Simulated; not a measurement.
# GaAs: a line through an energy map

How does the energy of GaAs (P6_3mc, No. 186; 4 atoms in the cell) vary with c/a of the conventional cell, at volume per atom = 22.75 Å³?

Method: DFT PBE, scalar-relativistic, plane waves, PAW.

3 further runs of the same task are left out: 3 set aside as unsound or not needed.

## 1. The system as given

It takes space group P6_3mc (No. 186, hexagonal). Conventional cell: a = 4.050 Å, b = 4.050 Å, c = 6.673 Å, α = 90.00°, β = 90.00°, γ = 120.00°. Ga (site symmetry 3m) has 4 As at 2.48 to 2.50 Å as nearest neighbours. Around As (site symmetry 3m) lie 4 Ga at 2.48 to 2.50 Å.

Structure file:

```xyz
4
Lattice="4.0495 0.0000 0.0000 -2.0248 3.5070 0.0000 0.0000 0.0000 6.6735" Properties=species:S:1:pos:R:3 pbc="T T T"
Ga    0.0000    2.3380    6.6728
Ga    2.0248    1.1690    3.3361
As    0.0000    2.3380    2.4965
As    2.0248    1.1690    5.8332
```

It goes back to an entry of the Materials Project, which need not be the stable form.

It is the result of an earlier relaxation at this level (volume 23.69 Å³/atom; gap on the mesh: 0.18 eV).

## 2. What is varied

The energy is mapped over volume and the cell's shape.

- volume per atom: 5 values from 21.80 to 25.59 Å³
- c/a of the conventional cell: 5 values from 1.461 to 1.859

Nothing else is relaxed (fractional coordinates fixed). Energies count from the relaxed crystal. Points are written as (first, second).

## 3. Grid point (22.75 Å³, 1.461)

Input file input.yaml:

```yaml
crystal:
  lattice:
    - [4.1586069792, 0.0, 0.0]
    - [-2.0793034896, 3.6014592883, 0.0]
    - [0.0, 0.0, 6.0748930752]
  atoms:
    - { symbol: Ga, position: [0.3333333333, 0.6666666667, 0.9999082723] }
    - { symbol: Ga, position: [0.6666666667, 0.3333333333, 0.4999082723] }
    - { symbol: As, position: [0.3333333333, 0.6666666667, 0.3740917277] }
    - { symbol: As, position: [0.6666666667, 0.3333333333, 0.8740917277] }
basis:
  ecutwfc: 420
kpoints:
  mp_grid: { grid: [12, 12, 6] }
hamiltonian:
  xc: pbe
  pseudopotentials: { kind: paw, paw: { folder: soft_1 } }
scf:
  occupations: { method: gaussian, width: 0.03 }
output:
  forces: true
  stress: true
  eigenvalues: true
```

Launch:

```
$ dft run input.yaml --threads 1 --pin off --max-ram 2048MiB --backend cpu --events-out ev --progress --plain --runs-dir out
```

Log, shortened:

```text
Warning: RAYON_NUM_THREADS=1 ignored (pool sized by the plan → 1); use --threads N
[...]
Pseudopotentials: kind: paw
Pseudopotential: Ga, paw, valence charge 13, recommended cutoff 420 eV (normal), <dir>
Pseudopotential: As, paw, valence charge 15, recommended cutoff 420 eV (normal), <dir>
Functional definition: PBE
[...]
Crystal: 4 atoms, lattice volume = 90.984 Å³
Basis set: ecut = 420 eV, 1743 PW (Γ), exchange–correlation on 60×60×90 points (8 copies of the dense FFT grid, shifted against one another)
Bands: 34, of which v1, the nominal top of the filled ones, is band 28 counted from 1 (27 counted from 0)
Symmetry: 12 space group operations
Space group: P63mc (ITA 186), of the structure as read, at distance tolerance 4.5e-5 Å
k-points: 76 of 864 (time reversal used)
[...]
SCF iter   1: F=—  HF=-17279.363081 eV  |F-HF|=—  |Δ(HF+E_count)|=         —  Δρ=4.34e-2  dr2=1.01e0  ethr=3.10e-3  ⟨swp⟩=6.1  Hψ=9645  notcnv=0
[...]
SCF iter   9: F=-17279.161802 eV  HF=-17279.161802 eV  |F-HF|=5.55e-8  |Δ(HF+E_count)|=   1.89e-6  Δρ=4.69e-6  dr2=2.06e-8  ethr=1.79e-10  ⟨swp⟩=9.1  Hψ=11345  notcnv=0
[...]
SCF converged after 9 iterations
Free energy (F): -17279.161802 eV
[...]
E sigma→0 (E₀):  -17279.161760 eV
Entropy (-TS):   -0.000085 eV (-0.021 meV/atom)
Fermi energy:    7.854997 eV
[...]
--- Forces (eV/Å), atoms counted from 1 ---
  atom   1  Ga     0.00000000     0.00000000    -1.56107924
  atom   2  Ga    -0.00000000    -0.00000000    -1.56107924
  atom   3  As    -0.00000000    -0.00000000     1.56109327
  atom   4  As    -0.00000000     0.00000000     1.56109327
[...]
--- Stress (GPa, compression-positive) ---
       -2.939339       0.000000      -0.000000
        0.000000      -2.939339       0.000000
       -0.000000       0.000000      20.384992
  P = ⅓ Tr σ = 4.8354 GPa (48.354 kbar)
--- Band table (eV; the first three rows and the last of 76) ---
[...]
```

Run time: 45 s. Hardware: 1 thread of Arm Neoverse N1, shared host; peak memory 0.43 GiB.

Energy on the map's scale: 134 meV/atom.

## 4. Point (22.75 Å³, 1.552)

input.yaml: that of step 3 with these lines changed.

```diff
@@ -2,5 +2,5 @@
   lattice:
-    - [4.1586069792, 0.0, 0.0]
-    - [-2.0793034896, 3.6014592883, 0.0]
-    - [0.0, 0.0, 6.0748930752]
+    - [4.0759377085, 0.0, 0.0]
+    - [-2.0379688542, 3.5298655998, 0.0]
+    - [0.0, 0.0, 6.3238173547]
   atoms:
```

Launch:

```
$ dft run input.yaml --threads 1 --pin off --max-ram 2048MiB --backend cpu --events-out ev --progress --plain --runs-dir out
```

Log, shortened:

```text
Warning: RAYON_NUM_THREADS=1 ignored (pool sized by the plan → 1); use --threads N
[...]
[... 4 set-up lines as earlier in the session ...]
[...]
Crystal: 4 atoms, lattice volume = 90.984 Å³
Basis set: ecut = 420 eV, 1785 PW (Γ), exchange–correlation on 60×60×90 points (8 copies of the dense FFT grid, shifted against one another)
Bands: 34, of which v1, the nominal top of the filled ones, is band 28 counted from 1 (27 counted from 0)
[... 2 set-up lines as earlier in the session ...]
k-points: 76 of 864 (time reversal used)
[...]
SCF iter   1: F=—  HF=-17279.727988 eV  |F-HF|=—  |Δ(HF+E_count)|=         —  Δρ=4.37e-2  dr2=9.78e-1  ethr=3.10e-3  ⟨swp⟩=6.1  Hψ=9722  notcnv=0
[...]
SCF iter   9: F=-17279.547364 eV  HF=-17279.547364 eV  |F-HF|=1.99e-8  |Δ(HF+E_count)|=   1.07e-6  Δρ=3.31e-6  dr2=9.81e-9  ethr=1.79e-10  ⟨swp⟩=8.2  Hψ=11228  notcnv=0
[...]
SCF converged after 9 iterations
Free energy (F): -17279.547364 eV
[...]
E sigma→0 (E₀):  -17279.547364 eV
Fermi energy:    8.011506 eV
[...]
--- Forces (eV/Å), atoms counted from 1 ---
  atom   1  Ga    -0.00000000     0.00000000    -0.62306137
  atom   2  Ga    -0.00000000    -0.00000000    -0.62306137
  atom   3  As     0.00000000    -0.00000000     0.62308217
  atom   4  As     0.00000000     0.00000000     0.62308217
[...]
--- Stress (GPa, compression-positive) ---
       -0.327130       0.000000       0.000000
        0.000000      -0.327130       0.000000
        0.000000       0.000000      10.448696
  P = ⅓ Tr σ = 3.2648 GPa (32.648 kbar)
--- Band table (eV; the first three rows and the last of 76) ---
[...]
```

Wall time 40 s (1 thread of Arm Neoverse N1, shared host); peak memory 0.43 GiB.

On the map this point reads 38 meV/atom.

## 5. Point (22.75 Å³, 1.648)

input.yaml: that of step 4 with these lines changed.

```diff
@@ -2,5 +2,5 @@
   lattice:
-    - [4.0759377085, 0.0, 0.0]
-    - [-2.0379688542, 3.5298655998, 0.0]
-    - [0.0, 0.0, 6.3238173547]
+    - [3.9948121981, 0.0, 0.0]
+    - [-1.997406099, 3.4596088469, 0.0]
+    - [0.0, 0.0, 6.583269888]
   atoms:
@@ -23 +23,5 @@
   eigenvalues: true
+  write_density: true
+  write_potential: true
+  elf: true
+  volumetric_format: npy
```

Launch:

```
$ dft run input.yaml --threads 1 --pin off --max-ram 2048MiB --backend cpu --events-out ev --progress --plain --runs-dir out
```

Log, shortened:

```text
Warning: RAYON_NUM_THREADS=1 ignored (pool sized by the plan → 1); use --threads N
[...]
[... 4 set-up lines as earlier in the session ...]
[...]
Crystal: 4 atoms, lattice volume = 90.984 Å³
Basis set: ecut = 420 eV, 1763 PW (Γ), exchange–correlation on 54×54×90 points (8 copies of the dense FFT grid, shifted against one another)
Bands: 34, of which v1, the nominal top of the filled ones, is band 28 counted from 1 (27 counted from 0)
[... 2 set-up lines as earlier in the session ...]
k-points: 76 of 864 (time reversal used)
[...]
SCF iter   1: F=—  HF=-17279.840706 eV  |F-HF|=—  |Δ(HF+E_count)|=         —  Δρ=4.36e-2  dr2=9.63e-1  ethr=3.10e-3  ⟨swp⟩=6.1  Hψ=9750  notcnv=0
[...]
SCF iter   9: F=-17279.667047 eV  HF=-17279.667047 eV  |F-HF|=2.06e-8  |Δ(HF+E_count)|=   8.51e-7  Δρ=3.96e-6  dr2=1.10e-8  ethr=1.79e-10  ⟨swp⟩=13.9  Hψ=19243  notcnv=0
[...]
SCF converged after 9 iterations
Free energy (F): -17279.667047 eV
[...]
E sigma→0 (E₀):  -17279.667047 eV
Fermi energy:    8.164537 eV
[...]
--- Forces (eV/Å), atoms counted from 1 ---
  atom   1  Ga    -0.00000000     0.00000000     0.01508229
  atom   2  Ga     0.00000000    -0.00000000     0.01508229
  atom   3  As     0.00000000    -0.00000000    -0.01508708
  atom   4  As    -0.00000000     0.00000000    -0.01508708
[...]
--- Stress (GPa, compression-positive) ---
        2.758760       0.000000      -0.000000
        0.000000       2.758760       0.000000
       -0.000000      -0.000000       2.779528
  P = ⅓ Tr σ = 2.7657 GPa (27.657 kbar)
--- Band table (eV; the first three rows and the last of 76) ---
[...]
```

It took 53 s on 1 thread of Arm Neoverse N1, shared host; peak memory 0.42 GiB.

Density in a lattice plane of the grid's cell (edges 3.99 and 6.58 Å, at 0.333 of the third edge), which holds Ga and As.

Ten even steps from '0' (0.03 e/Å³) to '9' (36.77 e/Å³):
```
00000000011000
00000000276100
00000000386100
00000000011000
00000000000000
00000000000000
00000000000000
00000000000000
00000000133000
00000000397100
00000000133000
00000000000000
00000000000000
00000000000000
00000000000000
00000000000000
00000000000000
00000000000000
00000000000000
00000000000000
```
Columns run along the first of these edges and rows up along the second, over one cell in 14 and 20 even steps from the bottom left corner. Atoms in the plane (fractional): Ga at (0.67, 0.50), As at (0.67, 0.87).

ELF in the same plane.

Ten even steps from ' ' (0.02) to '@' (0.78):
```
##==----++%%@@%%**--==**%%@@
%%++----**%%%%##::  ..==%%@@
##==::--++%%%%**::    --##%%
++::....--**####++====**####
--..    ::==##%%@@@@@@%%%%**
::        --**%%@@@@@@@@##++
..        ::==++++++++++++--
::........::----::::::------
====----====--::      ..----
**********++--::        ::==
############==::      ..--++
%%%%####%%##++--::::::::--**
############++----------==**
++********++==--::::::::--==
--++++++==--::..        ..::
::--====--..              ..
..::--::::..                
::::::::::::::----------::::
==--::::--==****##****##**++
**------==**%%%%%%####%%%%%%
```
Columns run along the first of these edges and rows up along the second, over one cell in 14 and 20 even steps from the bottom left corner. Atoms in the plane (fractional): Ga at (0.67, 0.50), As at (0.67, 0.87).

Both are smooth fields of the valence electrons: close to the nuclei they are not physical.

The highest ELF values outside the cores: 0.79 on the As–Ga line, 1.1 Å from As.

That is 8 meV/atom from the zero.

## 6. Changing settings: ecutwfc 25.7 Ry, ecutrho_ratio 12

input.yaml: that of step 5 with these lines changed.

```diff
@@ -11,3 +11,4 @@
 basis:
-  ecutwfc: 420
+  ecutwfc: "25.7 Ry"
+  ecutrho_ratio: 12
 kpoints:
@@ -21,7 +22,3 @@
   forces: true
+  eigenvalues: true
   stress: true
-  eigenvalues: true
-  write_density: true
-  write_potential: true
-  elf: true
-  volumetric_format: npy
```

Launch:

```
$ dft run input.yaml --threads 1 --pin off --max-ram 2048MiB --backend cpu --events-out ev --progress --plain --runs-dir out
```

Log, shortened:

```text
Warning: basis.ecutwfc = 349.6663132609458 eV is below the records' recommended 420 eV, and the density's cutoff is lower with it unless basis.ecutrho_ratio is high enough to keep the records' density cutoff: compare with a run at a higher cutoff
Warning: RAYON_NUM_THREADS=1 ignored (pool sized by the plan → 1); use --threads N
[...]
[... 4 set-up lines as earlier in the session ...]
[...]
Crystal: 4 atoms, lattice volume = 90.984 Å³
Basis set: ecut = 349.6663132609458 eV, 1317 PW (Γ), exchange–correlation on 90×90×144 points (8 copies of the dense FFT grid, shifted against one another)
Bands: 34, of which v1, the nominal top of the filled ones, is band 28 counted from 1 (27 counted from 0)
[... 2 set-up lines as earlier in the session ...]
k-points: 76 of 864 (time reversal used)
[...]
SCF iter   1: F=—  HF=-17279.824071 eV  |F-HF|=—  |Δ(HF+E_count)|=         —  Δρ=4.37e-2  dr2=9.64e-1  ethr=3.10e-3  ⟨swp⟩=6.1  Hψ=9569  notcnv=0
[...]
SCF iter   9: F=-17279.650957 eV  HF=-17279.650957 eV  |F-HF|=1.61e-8  |Δ(HF+E_count)|=   3.55e-7  Δρ=2.80e-6  dr2=8.50e-9  ethr=1.79e-10  ⟨swp⟩=6.7  Hψ=10920  notcnv=0
[...]
SCF converged after 9 iterations
Free energy (F): -17279.650957 eV
[...]
E sigma→0 (E₀):  -17279.650957 eV
Fermi energy:    8.164431 eV
[...]
--- Forces (eV/Å), atoms counted from 1 ---
  atom   1  Ga    -0.00000000     0.00000000     0.01529209
  atom   2  Ga     0.00000000    -0.00000000     0.01529209
  atom   3  As     0.00000000    -0.00000000    -0.01529608
  atom   4  As    -0.00000000     0.00000000    -0.01529608
[...]
--- Stress (GPa, compression-positive) ---
        2.796560       0.000000      -0.000000
        0.000000       2.796560       0.000000
       -0.000000      -0.000000       2.819147
  P = ⅓ Tr σ = 2.8041 GPa (28.041 kbar)
--- Band table (eV; the first three rows and the last of 76) ---
[...]
```

It took 37 s on 1 thread of Arm Neoverse N1, shared host; peak memory 0.49 GiB.

| run | ending | energy change | pressure (GPa) | gap (eV) | force (eV/Å) | cycles | time |
| --- | --- | --- | --- | --- | --- | --- | --- |
| step 5 | converged | 0 | 2.8 | 0.47 | 0.02 | 9 | 53 s |
| variant | converged | +4.0 meV/atom | 2.8 | 0.47 | 0.02 | 9 | 37 s |

Changing the cutoff and numerical grids moves the energy by +4.0 meV/atom. The log warns that the cutoff is under what these potentials recommend, so the shift holds truncation error. The variant is not converged in its settings.

## 7. Grid point (22.75 Å³, 1.750)

input.yaml: that of step 5 with these lines changed.

```diff
@@ -2,5 +2,5 @@
   lattice:
-    - [3.9948121981, 0.0, 0.0]
-    - [-1.997406099, 3.4596088469, 0.0]
-    - [0.0, 0.0, 6.583269888]
+    - [3.9153058799, 0.0, 0.0]
+    - [-1.9576529399, 3.3907543556, 0.0]
+    - [0.0, 0.0, 6.8533514121]
   atoms:
@@ -23,5 +23 @@
   eigenvalues: true
-  write_density: true
-  write_potential: true
-  elf: true
-  volumetric_format: npy
```

Launch:

```
$ dft run input.yaml --threads 1 --pin off --max-ram 2048MiB --backend cpu --events-out ev --progress --plain --runs-dir out
```

Log, shortened:

```text
Warning: RAYON_NUM_THREADS=1 ignored (pool sized by the plan → 1); use --threads N
[...]
[... 4 set-up lines as earlier in the session ...]
[...]
Crystal: 4 atoms, lattice volume = 90.984 Å³
Basis set: ecut = 420 eV, 1823 PW (Γ), exchange–correlation on 54×54×96 points (8 copies of the dense FFT grid, shifted against one another)
Bands: 34, of which v1, the nominal top of the filled ones, is band 28 counted from 1 (27 counted from 0)
[... 2 set-up lines as earlier in the session ...]
k-points: 76 of 864 (time reversal used)
[...]
SCF iter   1: F=—  HF=-17279.745935 eV  |F-HF|=—  |Δ(HF+E_count)|=         —  Δρ=4.35e-2  dr2=9.78e-1  ethr=3.10e-3  ⟨swp⟩=6.1  Hψ=9967  notcnv=0
[...]
SCF iter   9: F=-17279.561840 eV  HF=-17279.561840 eV  |F-HF|=3.54e-8  |Δ(HF+E_count)|=   7.76e-7  Δρ=3.33e-6  dr2=1.30e-8  ethr=1.79e-10  ⟨swp⟩=7.5  Hψ=11310  notcnv=0
[...]
SCF converged after 9 iterations
Free energy (F): -17279.561840 eV
[...]
E sigma→0 (E₀):  -17279.561840 eV
Fermi energy:    8.129835 eV
[...]
--- Forces (eV/Å), atoms counted from 1 ---
  atom   1  Ga     0.00000000     0.00000000     0.41629881
  atom   2  Ga    -0.00000000    -0.00000000     0.41629881
  atom   3  As     0.00000000     0.00000000    -0.41631613
  atom   4  As     0.00000000     0.00000000    -0.41631613
[...]
--- Stress (GPa, compression-positive) ---
        6.184874      -0.000000       0.000000
       -0.000000       6.184874       0.000000
       -0.000000       0.000000      -2.775173
  P = ⅓ Tr σ = 3.1982 GPa (31.982 kbar)
--- Band table (eV; the first three rows and the last of 76) ---
[...]
```

It took 42 s on 1 thread of Arm Neoverse N1, shared host; peak memory 0.43 GiB.

Energy on the map's scale: 34 meV/atom.

## 8. Point (22.75 Å³, 1.859)

input.yaml: that of step 7 with these lines changed.

```diff
@@ -2,5 +2,5 @@
   lattice:
-    - [3.9153058799, 0.0, 0.0]
-    - [-1.9576529399, 3.3907543556, 0.0]
-    - [0.0, 0.0, 6.8533514121]
+    - [3.837460173, 0.0, 0.0]
+    - [-1.9187300865, 3.3233379958, 0.0]
+    - [0.0, 0.0, 7.1342222076]
   atoms:
```

Launch:

```
$ dft run input.yaml --threads 1 --pin off --max-ram 2048MiB --backend cpu --events-out ev --progress --plain --runs-dir out
```

Log, shortened:

```text
Warning: RAYON_NUM_THREADS=1 ignored (pool sized by the plan → 1); use --threads N
[...]
[... 4 set-up lines as earlier in the session ...]
[...]
Crystal: 4 atoms, lattice volume = 90.984 Å³
Basis set: ecut = 420 eV, 1799 PW (Γ), exchange–correlation on 54×54×96 points (8 copies of the dense FFT grid, shifted against one another)
Bands: 34, of which v1, the nominal top of the filled ones, is band 28 counted from 1 (27 counted from 0)
[... 2 set-up lines as earlier in the session ...]
k-points: 76 of 864 (time reversal used)
[...]
SCF iter   1: F=—  HF=-17279.485259 eV  |F-HF|=—  |Δ(HF+E_count)|=         —  Δρ=4.35e-2  dr2=1.04e0  ethr=3.10e-3  ⟨swp⟩=6.1  Hψ=10025  notcnv=0
[...]
SCF iter   9: F=-17279.270116 eV  HF=-17279.270116 eV  |F-HF|=3.74e-8  |Δ(HF+E_count)|=   1.15e-6  Δρ=3.48e-6  dr2=1.38e-8  ethr=1.79e-10  ⟨swp⟩=8.6  Hψ=11521  notcnv=0
[...]
SCF converged after 9 iterations
Free energy (F): -17279.270116 eV
[...]
E sigma→0 (E₀):  -17279.270091 eV
Entropy (-TS):   -0.000049 eV (-0.012 meV/atom)
Fermi energy:    8.086404 eV
[...]
--- Forces (eV/Å), atoms counted from 1 ---
  atom   1  Ga     0.00000000     0.00000000     0.63741646
  atom   2  Ga    -0.00000000    -0.00000000     0.63741646
  atom   3  As     0.00000000    -0.00000000    -0.63743524
  atom   4  As     0.00000000     0.00000000    -0.63743524
[...]
--- Stress (GPa, compression-positive) ---
        9.889842      -0.000000       0.000000
        0.000000       9.889842       0.000000
        0.000000       0.000000      -6.469469
  P = ⅓ Tr σ = 4.4367 GPa (44.367 kbar)
--- Band table (eV; the first three rows and the last of 76) ---
[...]
```

It took 38 s on 1 thread of Arm Neoverse N1, shared host; peak memory 0.43 GiB.

On the map this point reads 107 meV/atom.

## 9. Changed: ecutrho_ratio 12, mp_grid.grid [18, 18, 9], spin_polarized true, ecutwfc left out

input.yaml: that of step 8 with these lines changed.

```diff
@@ -11,5 +11,5 @@
 basis:
-  ecutwfc: 420
+  ecutrho_ratio: 12
 kpoints:
-  mp_grid: { grid: [12, 12, 6] }
+  mp_grid: { grid: [18, 18, 9] }
 hamiltonian:
@@ -21,3 +21,5 @@
   forces: true
+  eigenvalues: true
   stress: true
-  eigenvalues: true
+magnetization:
+  spin_polarized: true
```

Launch:

```
$ dft run input.yaml --threads 1 --pin off --max-ram 2048MiB --backend cpu --events-out ev --progress --plain --runs-dir out
```

Log, shortened:

```text
Warning: RAYON_NUM_THREADS=1 ignored (pool sized by the plan → 1); use --threads N
[...]
[... 4 set-up lines as earlier in the session ...]
[...]
Crystal: 4 atoms, lattice volume = 90.984 Å³
Basis set: ecut = 420 eV, 1799 PW (Γ), exchange–correlation on 90×90×180 points (8 copies of the dense FFT grid, shifted against one another)
Bands: 34, of which v1, the nominal top of the filled ones, is band 28 counted from 1 (27 counted from 0)
[... 2 set-up lines as earlier in the session ...]
k-points: 185 of 2916 (time reversal used)
[...]
SCF converged after 12 iterations
Magnetization: 0.0000 μB (28.0000 up, 28.0000 down)
Absolute magnetization: 0.0000 μB (∫|ρ↑−ρ↓|)
Spin contamination: 0.0000 ħ² per cell (⟨S²⟩ above its minimum at these occupations)
Per-site moments (μB) at R_I (Å): [(0.0, 0.9860727448894047), (0.0, 0.9860727448894047), (0.0, 0.9860727448894047), (0.0, 0.9860727448894047)]
Free energy (F): -17279.270811 eV
[...]
E sigma→0 (E₀):  -17279.270802 eV
Entropy (-TS):   -0.000019 eV (-0.005 meV/atom)
Fermi energy:    8.089932 eV
[...]
--- Forces (eV/Å), atoms counted from 1 ---
  atom   1  Ga    -0.00000000     0.00000000     0.63449083
  atom   2  Ga     0.00000000    -0.00000000     0.63449083
  atom   3  As     0.00000000    -0.00000000    -0.63449358
  atom   4  As    -0.00000000     0.00000000    -0.63449358
[...]
--- Stress (GPa, compression-positive) ---
        9.889390      -0.000000       0.000000
        0.000000       9.889390       0.000000
        0.000000      -0.000000      -6.481868
  P = ⅓ Tr σ = 4.4323 GPa (44.323 kbar)
--- Band table (eV; the first three rows and the last of 370) ---
[...]
```

Wall time 2.5 min (1 thread of Arm Neoverse N1, shared host); peak memory 1 GiB.

| run | ending | energy change | pressure (GPa) | gap (eV) | force (eV/Å) | cycles | time |
| --- | --- | --- | --- | --- | --- | --- | --- |
| step 8 | converged | 0 | 4.4 | 0.00 | 0.64 | 9 | 38 s |
| variant | converged | -0.2 meV/atom | 4.4 | 0.00 | 0.63 | 12 | 2.5 min |


## 10. What came out

```
c/a of the conventional cell  step  energy (meV/atom)  slope (meV/atom per unit)  pressure (GPa)  band gap on the k-mesh (eV)  largest force on an atom (eV/Å)
                       1.461     3                134                      −1511            4.83                         0.00                             1.56
                       1.552     4                 38                       −657            3.27                         0.22                             0.62
                       1.648     5                  8                         −1            2.77                         0.47                             0.01
                       1.750     7                 34                        484            3.20                         0.28                             0.42
                       1.859     8                107                        833            4.44                         0.00                             0.64
```

Energies count from the relaxed crystal. Slopes come from the forces (and the stress, where the cell changes), not from differences of energies.

| run | outcome |
| --- | --- |
| step 6, run with ecutwfc 25.7 Ry, ecutrho_ratio 12 (against step 5) | +4.0 meV/atom |
| step 9, run with ecutrho_ratio 12, mp_grid.grid [18, 18, 9], spin_polarized true, ecutwfc left out (against step 8) | -0.2 meV/atom |

In words: The lowest point of the line is at 1.648, 8 meV/atom from the zero. Energies and slopes round the minimum, fitted together, put the minimum at 1.6480, with a curvature of about 5700 meV/atom per (unit)². The highest point computed, at 1.461, lies 126 meV/atom above the lowest. The gap on the mesh reads zero on part of the line; semilocal functionals close small gaps early. This is one cut through a surface in two coordinates; the map's lowest point lies off it. A rigid map gives upper bounds: relaxing the other coordinates can only lower a point. The gap on the mesh closes on part of the grid.
